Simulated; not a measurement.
**La2O3: interstitial B**

Aim: put interstitial B into a supercell of La2O3 (P-3m1 host), relax it, and see where its spin, its levels and any extra charge sit.

Program: an electronic-structure code. Level of theory: DFT PBE, scalar-relativistic, plane waves, PAW. These are calculated values, not measurements.

## 1. The system as given

The structure is trigonal, space group P-3m1 (No. 164). Conventional cell: a = 3.931 Å, b = 3.931 Å, c = 6.112 Å, α = 90.00°, β = 90.00°, γ = 120.00°. La (site symmetry 3m) has 7 O at 2.36 to 2.72 Å in its first shell of neighbours. O (site symmetry 3m) has 4 La at 2.36 to 2.44 Å in its first shell of neighbours. O (site symmetry -3m) has 6 La at 2.72 Å in its first shell of neighbours.

Structure file:

```cif
data_structure
_symmetry_space_group_name_H-M 'P 1'
_symmetry_Int_Tables_number 1
_cell_length_a 9.1493
_cell_length_b 9.1493
_cell_length_c 13.2821
_cell_angle_alpha 107.903
_cell_angle_beta 107.903
_cell_angle_gamma 96.170
_cell_volume 981.41
loop_
_atom_site_label
_atom_site_type_symbol
_atom_site_fract_x
_atom_site_fract_y
_atom_site_fract_z
_atom_site_occupancy
La1 La 0.37688 0.54355 0.16667 1
La2 La 0.87688 0.04355 0.16667 1
La3 La 0.71022 0.37688 0.33333 1
La4 La 0.21022 0.87688 0.33333 1
La5 La 0.04355 0.21022 0.50000 1
La6 La 0.54355 0.71022 0.50000 1
La7 La 0.37688 0.04355 0.66667 1
La8 La 0.87688 0.54355 0.66667 1
La9 La 0.71022 0.87688 0.83333 1
La10 La 0.21022 0.37688 0.83333 1
La11 La 0.04355 0.71022 0.00000 1
La12 La 0.54355 0.21022 0.00000 1
La13 La 0.28978 0.12312 0.16667 1
La14 La 0.78978 0.62312 0.16667 1
La15 La 0.62312 0.95645 0.33333 1
La16 La 0.12312 0.45645 0.33333 1
La17 La 0.95645 0.78978 0.50000 1
La18 La 0.45645 0.28979 0.50000 1
La19 La 0.28978 0.62312 0.66667 1
La20 La 0.78978 0.12312 0.66667 1
La21 La 0.62312 0.45645 0.83333 1
La22 La 0.12312 0.95645 0.83333 1
La23 La 0.95645 0.28979 0.00000 1
La24 La 0.45645 0.78978 0.00000 1
O1 O 0.17705 0.34372 0.16667 1
O2 O 0.67705 0.84372 0.16667 1
O3 O 0.51039 0.17705 0.33333 1
O4 O 0.01039 0.67705 0.33333 1
O5 O 0.84372 0.01039 0.50000 1
O6 O 0.34372 0.51039 0.50000 1
O7 O 0.17705 0.84372 0.66667 1
O8 O 0.67705 0.34372 0.66667 1
O9 O 0.51039 0.67705 0.83333 1
O10 O 0.01039 0.17705 0.83333 1
O11 O 0.84372 0.51039 0.00000 1
O12 O 0.34372 0.01039 0.00000 1
O13 O 0.48961 0.32294 0.16667 1
O14 O 0.98961 0.82295 0.16667 1
O15 O 0.82295 0.15628 0.33333 1
O16 O 0.32295 0.65628 0.33333 1
O17 O 0.15628 0.98961 0.50000 1
O18 O 0.65628 0.48961 0.50000 1
O19 O 0.48961 0.82295 0.66667 1
O20 O 0.98961 0.32294 0.66667 1
O21 O 0.82295 0.65628 0.83333 1
O22 O 0.32295 0.15628 0.83333 1
O23 O 0.15628 0.48961 0.00000 1
O24 O 0.65628 0.98961 0.00000 1
O25 O 0.00000 0.00000 0.00000 1
O26 O 0.50000 0.50000 0.00000 1
O27 O 0.33333 0.83333 0.16667 1
O28 O 0.83333 0.33333 0.16667 1
O29 O 0.66667 0.66667 0.33333 1
O30 O 0.16667 0.16667 0.33333 1
O31 O 0.00000 0.50000 0.50000 1
O32 O 0.50000 0.00000 0.50000 1
O33 O 0.33333 0.33333 0.66667 1
O34 O 0.83333 0.83333 0.66667 1
O35 O 0.66667 0.16667 0.83333 1
O36 O 0.16667 0.66667 0.83333 1
```

The runs take a perfect supercell of 60 atoms; the defect goes to fractional position (0.417, 0.167, 0.583).

## 2. The perfect supercell

File input.yaml:

```yaml
crystal:
  lattice:
    - [-5.896167, 3.404153, 6.111954]
    - [5.896167, -3.404153, 6.111954]
    - [5.896167, 10.21246, -6.111953]
  atoms:
    - { symbol: La, position: [0.376882, 0.543548, 0.166667] }
    - { symbol: La, position: [0.876882, 0.043548, 0.166667] }
    - { symbol: La, position: [0.710216, 0.376882, 0.333333] }
    - { symbol: La, position: [0.210216, 0.876882, 0.333333] }
    - { symbol: La, position: [0.043549, 0.210215, 0.5] }
    - { symbol: La, position: [0.543549, 0.710215, 0.5] }
    - { symbol: La, position: [0.376882, 0.043548, 0.666667] }
    - { symbol: La, position: [0.876882, 0.543548, 0.666667] }
    - { symbol: La, position: [0.710216, 0.876882, 0.833333] }
    - { symbol: La, position: [0.210216, 0.376882, 0.833333] }
    - { symbol: La, position: [0.043549, 0.710215, 0.0] }
    - { symbol: La, position: [0.543549, 0.210215, 0.0] }
    - { symbol: La, position: [0.289784, 0.123118, 0.166667] }
    - { symbol: La, position: [0.789784, 0.623118, 0.166667] }
    - { symbol: La, position: [0.623118, 0.956452, 0.333333] }
    - { symbol: La, position: [0.123118, 0.456452, 0.333333] }
    - { symbol: La, position: [0.956451, 0.789785, 0.5] }
    - { symbol: La, position: [0.456451, 0.289785, 0.5] }
    - { symbol: La, position: [0.289784, 0.623118, 0.666667] }
    - { symbol: La, position: [0.789784, 0.123118, 0.666667] }
    - { symbol: La, position: [0.623118, 0.456452, 0.833333] }
    - { symbol: La, position: [0.123118, 0.956452, 0.833333] }
    - { symbol: La, position: [0.956451, 0.289785, 0.0] }
    - { symbol: La, position: [0.456451, 0.789785, 0.0] }
    - { symbol: O, position: [0.177054, 0.343721, 0.166667] }
    - { symbol: O, position: [0.677054, 0.843721, 0.166667] }
    - { symbol: O, position: [0.510388, 0.177055, 0.333333] }
    - { symbol: O, position: [0.010388, 0.677055, 0.333333] }
    - { symbol: O, position: [0.843721, 0.010388, 0.5] }
    - { symbol: O, position: [0.343721, 0.510388, 0.5] }
    - { symbol: O, position: [0.177054, 0.843721, 0.666667] }
    - { symbol: O, position: [0.677054, 0.343721, 0.666667] }
    - { symbol: O, position: [0.510388, 0.677055, 0.833333] }
    - { symbol: O, position: [0.010388, 0.177055, 0.833333] }
    - { symbol: O, position: [0.843721, 0.510388, 0.0] }
    - { symbol: O, position: [0.343721, 0.010388, 0.0] }
    - { symbol: O, position: [0.489612, 0.322945, 0.166667] }
    - { symbol: O, position: [0.989612, 0.822945, 0.166667] }
    - { symbol: O, position: [0.822946, 0.156279, 0.333333] }
    - { symbol: O, position: [0.322946, 0.656279, 0.333333] }
    - { symbol: O, position: [0.156279, 0.989612, 0.5] }
    - { symbol: O, position: [0.656279, 0.489612, 0.5] }
    - { symbol: O, position: [0.489612, 0.822945, 0.666667] }
    - { symbol: O, position: [0.989612, 0.322945, 0.666667] }
    - { symbol: O, position: [0.822946, 0.656279, 0.833333] }
    - { symbol: O, position: [0.322946, 0.156279, 0.833333] }
    - { symbol: O, position: [0.156279, 0.489612, 0.0] }
    - { symbol: O, position: [0.656279, 0.989612, 0.0] }
    - { symbol: O, position: [0.0, 0.0, 0.0] }
    - { symbol: O, position: [0.5, 0.5, 0.0] }
    - { symbol: O, position: [0.333333, 0.833333, 0.166667] }
    - { symbol: O, position: [0.833333, 0.333333, 0.166667] }
    - { symbol: O, position: [0.666667, 0.666667, 0.333333] }
    - { symbol: O, position: [0.166667, 0.166667, 0.333333] }
    - { symbol: O, position: [0.0, 0.5, 0.5] }
    - { symbol: O, position: [0.5, 0.0, 0.5] }
    - { symbol: O, position: [0.333333, 0.333333, 0.666667] }
    - { symbol: O, position: [0.833333, 0.833333, 0.666667] }
    - { symbol: O, position: [0.666667, 0.166667, 0.833333] }
    - { symbol: O, position: [0.166667, 0.666667, 0.833333] }
basis:
  ecutwfc: 420
  fft_grid_basis: typed
kpoints:
  mp_grid: { grid: [2, 2, 2] }
hamiltonian:
  xc: pbe
  pseudopotentials: { kind: paw }
scf:
  occupations: { method: gaussian, width: 0.05 }
output:
  forces: true
  stress: false
  eigenvalues: true
  bader: false
  write_density: true
  volumetric_format: npy
```

Command:

```sh
> dft run input.yaml --threads 8 --pin off --max-ram 16384MiB --backend cpu --events-out ev --progress --plain --runs-dir out
```

Output, shortened:

```text
Warning: the atoms were moved onto the symmetric positions of the space group found under crystal.symmetry.tolerance 1.0e-5 (fractional; no operation is sought that the atoms, as they stand in a round, miss by more than twice it, and no atom is moved by as much as it), and the run uses [...]
Warning: RAYON_NUM_THREADS=8 ignored (pool sized by the plan → 8); use --threads N
[...]
Pseudopotentials: kind: paw
Pseudopotential: La, paw, valence charge 11, recommended cutoff 420 eV (normal), La.paw
Pseudopotential: O, paw, valence charge 6, recommended cutoff 420 eV (normal), O.paw
Functional definition: PBE
[...]
Crystal: 60 atoms, lattice volume = 981.407 Å³
Basis set: ecut = 420 eV, 19233 PW (Γ), exchange–correlation on 128×128×180 points (8 copies of the dense FFT grid, shifted against one another)
[...]
SCF iter   1: F=—  HF=-170544.702947 eV  |F-HF|=—  |Δ(HF+E_count)|=         —  Δρ=2.32e-3  dr2=5.45e-2  ethr=1.77e-3  ⟨swp⟩=6.8  Hψ=8149  notcnv=0
[...]
SCF iter   8: F=-170544.721494 eV  HF=-170544.721493 eV  |F-HF|=4.40e-8  |Δ(HF+E_count)|=   4.08e-7  Δρ=1.28e-6  dr2=2.43e-8  ethr=2.08e-11  ⟨swp⟩=12.3  Hψ=7768  notcnv=0
[...]
SCF converged after 8 iterations
Free energy (F): -170544.721494 eV
[...]
E sigma→0 (E₀):  -170544.721494 eV
Fermi energy:    11.633116 eV
[...]
--- Forces (eV/Å), atoms counted from 1 ---
  atom   1  La     0.00008435    -0.00004870     0.01625513
  atom   2  La     0.00008435    -0.00004870     0.01625513
  atom   3  La     0.00008435    -0.00004870     0.01625513
  atom   4  La     0.00008435    -0.00004870     0.01625513
  atom   5  La     0.00008435    -0.00004870     0.01625513
  atom   6  La     0.00008435    -0.00004870     0.01625513
  atom   7  La     0.00008435    -0.00004870     0.01625513
  atom   8  La     0.00008435    -0.00004870     0.01625513
[...]
--- Band table (eV; the first three rows and the last of 6) ---
[...]
```

Wall time 38 s (8 threads of Arm Neoverse N1, shared host); peak memory 8.7 GiB.

## 3. Relaxing the defect cell

Atoms within 3.2 Å of the site are nudged at random by about 0.03 Å, and the nearest get small starting moments, so that symmetry and spin can break.

input.yaml: that of step 2 with these lines changed.

```diff
@@ -12,3 +12,3 @@
     - { symbol: La, position: [0.543549, 0.710215, 0.5] }
-    - { symbol: La, position: [0.376882, 0.043548, 0.666667] }
+    - { symbol: La, position: [0.3762387591, 0.0452859313, 0.6646479211], spin: 0.5 }
     - { symbol: La, position: [0.876882, 0.543548, 0.666667] }
@@ -23,3 +23,3 @@
     - { symbol: La, position: [0.956451, 0.789785, 0.5] }
-    - { symbol: La, position: [0.456451, 0.289785, 0.5] }
+    - { symbol: La, position: [0.4526832005, 0.2922811002, 0.5025764943], spin: 0.5 }
     - { symbol: La, position: [0.289784, 0.623118, 0.666667] }
@@ -37,3 +37,3 @@
     - { symbol: O, position: [0.177054, 0.843721, 0.666667] }
-    - { symbol: O, position: [0.677054, 0.343721, 0.666667] }
+    - { symbol: O, position: [0.6709658791, 0.3447626756, 0.6652421297] }
     - { symbol: O, position: [0.510388, 0.677055, 0.833333] }
@@ -46,3 +46,3 @@
     - { symbol: O, position: [0.322946, 0.656279, 0.333333] }
-    - { symbol: O, position: [0.156279, 0.989612, 0.5] }
+    - { symbol: O, position: [0.154908218, 0.9889646374, 0.4977352102] }
     - { symbol: O, position: [0.656279, 0.489612, 0.5] }
@@ -61,4 +61,4 @@
     - { symbol: O, position: [0.0, 0.5, 0.5] }
-    - { symbol: O, position: [0.5, 0.0, 0.5] }
-    - { symbol: O, position: [0.333333, 0.333333, 0.666667] }
+    - { symbol: O, position: [0.5011600284, -0.004842031, 0.5009634883], spin: 0.5 }
+    - { symbol: O, position: [0.3414078349, 0.3307944044, 0.6681167569], spin: 0.5 }
     - { symbol: O, position: [0.833333, 0.833333, 0.666667] }
@@ -66,2 +66,5 @@
     - { symbol: O, position: [0.166667, 0.666667, 0.833333] }
+    - { symbol: B, position: [0.4223438419, 0.1747535288, 0.5819004488], spin: 0.5 }
+magnetization:
+  spin_polarized: true
 basis:
@@ -79,5 +82,10 @@
   stress: false
-  eigenvalues: true
+  eigenvalues: false
   bader: false
-  write_density: true
+  write_density: false
   volumetric_format: npy
+  populations: true
+relax:
+  adjacent_minimum: "off"
+  max_steps: 30
+  f_tol: 0.05
```

Command:

```sh
> dft run input.yaml --threads 8 --pin off --max-ram 16384MiB --backend cpu --events-out ev --progress --plain --runs-dir out
```

Output:

```text
settings of this run that can trade accuracy for cost: output.eigenvalues: false. Do not mix this run's numbers with those of runs without the same settings; the input reference describes each key
Warning: RAYON_NUM_THREADS=8 ignored (pool sized by the plan → 8); use --threads N
La: projections on atomic orbitals take those of the free atom [Kr 4d10] 4f0 5s2 5p6 5d1 6s2, of charge +0.00 (hamiltonian.pseudopotentials.projection_atoms); the dataset's partial waves leave at most 1.9e-5 of an orbital's norm unspanned inside its sphere
Engine: dft, aarch64-unknown-linux-gnu
[... 3 set-up lines as earlier in the session ...]
Pseudopotential: B, paw, valence charge 3, recommended cutoff 420 eV (normal), B.paw
[... 1 set-up line as earlier in the session ...]
  parameter kappa = 0.804
  parameter beta = 0.06672455060314922
  exchange = pbe_x(kappa = kappa, mu = beta*pi^2/3)
  correlation = pbe_c(beta = beta)
Crystal: 61 atoms, lattice volume = 981.407 Å³
Basis set: ecut = 420 eV, 19233 PW (Γ), exchange–correlation on 128×128×180 points (8 copies of the dense FFT grid, shifted against one another)
Bands: 304, of which v1, the nominal top of the filled ones, is band 242 counted from 1 (241 counted from 0)
Symmetry: 1 space group operations
Space group: P1 (ITA 1), of the structure as read, at distance tolerance 9.9e-5 Å
Magnetic group: BNS 1.1 (UNI 1), of the structure as read, at distance tolerance 9.9e-5 Å
k-points: 8
Non-local potential: La, projectors of the file, l = 0: 3, l = 1: 2, l = 2: 2, l = 3: 3
Non-local potential: O, projectors of the file, l = 0: 2, l = 1: 2, l = 2: 1
Non-local potential: B, projectors of the file, l = 0: 2, l = 1: 2, l = 2: 1
PAW form: soft (Blöchl's): semilocal exchange-correlation on the pseudo side does not see the compensation charge
PAW one-centre angular grid: La, 590 points (default); XC on 64 Gauss nodes
PAW one-centre angular grid: O, 110 points (default); XC on 64 Gauss nodes
PAW one-centre angular grid: B, 110 points (default); XC on 64 Gauss nodes
Initial density: superposition of atomic densities (chi_scale 0.1, normalization cell, long waves kept (reshape's long-wave potential 0.07 eV rms))
Starting moments: Σ|m| = 2.5 μB on 5 of 61 sites
Initial wavefunctions: pseudopotential atomic-orbital guess
Functional: x = pbe(κ = 0.804, μ = 0.2195149727645171), c = pbe(β = 0.06672455060314922)
SCF iter   1: F=—  HF=-170688.832321 eV  |F-HF|=—  |Δ(HF+E_count)|=         —  Δρ=3.59e-2 (↑3.59e-2 ↓3.33e-2)  dr2=5.46e1  dr2_m=2.79e-1  M=1.000 μB ∫|m|=1.230 μB  β_m=0.30  ethr=3.10e-3  ⟨swp⟩=5.1  Hψ=20738  notcnv=0  defer=9
Mixer restart at iter 1: flushing history
preconditioner: auto → Resta (q_TF=auto, 2.424 Å⁻¹)  ε∞=5.6  [insulator: Δε(μ)=0.339 eV  Ē_g=11.555 eV  σ=0.050 eV  W_gap=1.00  n_scr=236 (ndim 8)  ℏωp=24.7 eV  f_vac=0.000  D(μ)=0.00/eV (n_scr^D=0)  ε∞_Penn≈5.6]
spin=Collinear: Resta preconditioning applied to the charge; magnetization (m = ρ↑ − ρ↓) channel mixes plain (no charge-response kernel on spin).
SCF iter   2: F=—  HF=-170683.582160 eV  |F-HF|=—  |Δ(HF+E_count)|=    5.25e0  Δρ=1.66e-2 (↑1.66e-2 ↓1.58e-2)  dr2=1.45e1  dr2_m=1.76e-1  M=1.000 μB ∫|m|=1.139 μB  β_m=0.39  ethr=3.10e-3  ⟨swp⟩=5.0  Hψ=11521  notcnv=0  defer=904
SCF iter   3: F=—  HF=-170685.988757 eV  |F-HF|=—  |Δ(HF+E_count)|=    2.41e0  Δρ=1.02e-2 (↑9.77e-3 ↓1.02e-2)  dr2=5.37e0  dr2_m=7.77e-2  M=1.000 μB ∫|m|=1.117 μB  β_m=0.58  ethr=2.99e-3  ⟨swp⟩=5.4  Hψ=7658  notcnv=0  defer=906
SCF iter   4: F=—  HF=-170687.223144 eV  |F-HF|=—  |Δ(HF+E_count)|=    1.23e0  Δρ=4.28e-3 (↑4.28e-3 ↓3.67e-3)  dr2=7.41e-1  dr2_m=5.98e-3  M=1.000 μB ∫|m|=1.096 μB  β_m=0.58  ethr=1.11e-3  ⟨swp⟩=7.2  Hψ=9171  notcnv=0  defer=914
[... 146 lines left out ...]
    - { symbol: O, position: [0.487487071125696, 0.3173690833010726, 0.16074853248154633] }
    - { symbol: O, position: [0.9924194732973836, 0.8218213401237826, 0.16903990365869506] }
    - { symbol: O, position: [0.8177759382526275, 0.1477752209928196, 0.32439383062262456] }
    - { symbol: O, position: [0.3263252937830735, 0.6562852228294569, 0.3335695203789694] }
    - { symbol: O, position: [0.14797970244077407, 0.978519792027206, 0.5002371899271607] }
    - { symbol: O, position: [0.6718037244477593, 0.48963355226033745, 0.492995183301851] }
    - { symbol: O, position: [0.4971050091350556, 0.8217840130814456, 0.6634758466714417] }
    - { symbol: O, position: [0.992249082695051, 0.31164812301995953, 0.6642502377470594] }
    - { symbol: O, position: [0.838392627284387, 0.6586033492693208, 0.8332035054802889] }
    - { symbol: O, position: [0.30777136900563734, 0.1484983025609345, 0.8275697682336782] }
    - { symbol: O, position: [0.1490571891453888, 0.48618807231753314, 0.008840999344812972] }
    - { symbol: O, position: [0.6618011182915389, 0.9963196625465595, -0.0036173336726804117] }
    - { symbol: O, position: [0.004930214561713369, -0.004412729583786305, 0.003949726774850074] }
    - { symbol: O, position: [0.49544797361480714, 0.49942739934569186, 0.0030029401946094813] }
    - { symbol: O, position: [0.33450811704627514, 0.8296305945309488, 0.1638794217767664] }
    - { symbol: O, position: [0.8344931372408486, 0.33369174407814667, 0.16569668687812056] }
    - { symbol: O, position: [0.663955963028465, 0.6606417238625589, 0.3237340715231314] }
    - { symbol: O, position: [0.17015147153401092, 0.16110295686620385, 0.33254246674343474] }
    - { symbol: O, position: [0.010312120643284328, 0.4908156530239755, 0.49679864662309575] }
    - { symbol: O, position: [0.4982339572937107, -0.0010784488305873305, 0.49410089706578453] }
    - { symbol: O, position: [0.35442971571708903, 0.4047973171335454, 0.7382491758443038] }
    - { symbol: O, position: [0.8362410934934784, 0.8298999596132064, 0.6638822869299721] }
    - { symbol: O, position: [0.6533194500509114, 0.17281389018128526, 0.8284822803980546] }
    - { symbol: O, position: [0.17326406773096178, 0.6599674608479859, 0.838270294079152] }
    - { symbol: B, position: [0.3304829518322272, 0.3095812919386536, 0.6371911874071492] }
--- Löwdin populations: 61 sites ---
  site symbol       q [e]    m [muB]
     0     La     10.1217     0.0005
     1     La     10.1242     0.0010
     2     La     10.1194     0.0019
     3     La     10.1031     0.0005
     4     La     10.1796     0.0829
     5     La     10.1227     0.0074
     6     La     10.1620     0.1009
     7     La     10.1049     0.0040
     8     La     10.1252     0.0012
     9     La     10.1415     0.0103
    10     La     10.1193     0.0007
    11     La     10.1083     0.0002
    12     La     10.1212     0.0003
    13     La     10.1197     0.0005
    14     La     10.1170     0.0016
    15     La     10.1048     0.0003
    16     La     10.1194     0.0024
    17     La     10.1955     0.0614
    18     La     10.1374     0.1065
    19     La     10.0953     0.0006
    20     La     10.1282     0.0344
    21     La     10.1129     0.0012
    22     La     10.1219     0.0003
    23     La     10.0969     0.0003
    24      O      6.5073     0.0001
    25      O      6.5024     0.0001
    26      O      6.4845     0.0002
    27      O      6.5107     0.0001
    28      O      6.5131     0.0032
    29      O      6.5008     0.0233
    30      O      6.4979     0.0058
    31      O      6.5118     0.0157
    32      O      6.5084     0.0003
    33      O      6.5226     0.0001
    34      O      6.4916     0.0004
    35      O      6.5094     0.0001
    36      O      6.5023     0.0000
    37      O      6.5039     0.0000
    38      O      6.4869     0.0023
    39      O      6.5095     0.0002
    40      O      6.5021    -0.0001
    41      O      6.5172     0.0007
    42      O      6.4940     0.0060
    43      O      6.5302     0.0000
    44      O      6.5129     0.0001
    45      O      6.5201     0.0012
    46      O      6.4827     0.0002
    47      O      6.5169     0.0001
    48      O      6.6600     0.0000
    49      O      6.6805     0.0012
    50      O      6.6694     0.0000
    51      O      6.6612    -0.0000
    52      O      6.6610     0.0002
    53      O      6.6745     0.0004
    54      O      6.6705     0.0010
    55      O      6.6711     0.0017
    56      O      6.3094     0.0816
    57      O      6.6679     0.0005
    58      O      6.6724    -0.0008
    59      O      6.6755     0.0021
    60      B      3.0817     0.4189
  spilling = 0.002285 (of n_electrons = 483.000000)
settings of this run that can trade accuracy for cost: output.eigenvalues: false. Do not mix this run's numbers with those of runs without the same settings; the input reference describes each key
```

It took 44 min on 8 threads of Arm Neoverse N1, shared host; peak memory 13 GiB.

```csv
step,energy from step 1 (eV),largest force component (eV/Å)
1,0.000,10.750
2,-2.985,3.975
3,-4.651,1.789
4,-5.790,3.875
5,-6.876,4.201
6,-7.471,4.226
7,-8.058,2.676
8,-8.533,1.791
9,-8.898,1.349
10,-9.162,0.895
11,-9.327,0.487
12,-9.354,0.240
13,-9.363,0.159
14,-9.364,0.586
15,-9.375,0.029
16,-9.375,0.029
```

(Part 1 of 3 ends here.)
